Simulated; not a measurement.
# SnS: the cost of one run

Program: an electronic-structure code. Level of theory: DFT PBE+D3(BJ), scalar-relativistic, plane waves, PAW. These are calculated values, not measurements.

2 further runs of the same task are left out: 1 that didn't finish, 1 set aside as unsound or not needed.

### 1 Starting point

Symmetry: F-43m, No. 216, cubic system. The conventional cell has a = 6.530 Å, b = 6.530 Å, c = 6.530 Å, α = 90.00°, β = 90.00°, γ = 90.00°. Sn (site symmetry -43m) has 4 S at 2.83 Å as nearest neighbours. S (site symmetry -43m) is surrounded by 4 Sn at 2.83 Å.

Coordinates:

```
Sn S
1.0
     0.00000    3.26514    3.26514
     3.26514    0.00000    3.26514
     3.26514    3.26514    0.00000
Sn S
1 1
Direct
  0.00000 0.00000 0.00000
  0.75000 0.75000 0.75000
```

The structure comes from the Materials Project (structure only).

### 2 A first look at the start

File input.yaml:

```yaml
crystal:
  lattice:
    - [0.0, 3.265142, 3.265142]
    - [3.265142, 0.0, 3.265142]
    - [3.265142, 3.265142, 0.0]
  atoms:
    - { symbol: Sn, position: [0.0, 0.0, 0.0] }
    - { symbol: S, position: [0.75, 0.75, 0.75] }
basis:
  ecutwfc: 420
kpoints:
  mp_grid: { grid: [6, 6, 6] }
hamiltonian:
  xc: pbe
  dispersion: d3bj
scf:
  occupations: { method: gaussian, width: 0.1 }
output:
  forces: true
  stress: true
  eigenvalues: true
```

Run with:

```sh
$ dft run input.yaml --threads 1 --pin off --max-ram 2560MiB --backend cpu --events-out ev --progress --plain --runs-dir out
```

**Question.** How long does this run take on 1 thread of Intel Xeon at 2.70GHz, shared host, and how much memory does it need?

About 3.2 s, with a peak of 0.34 GiB.
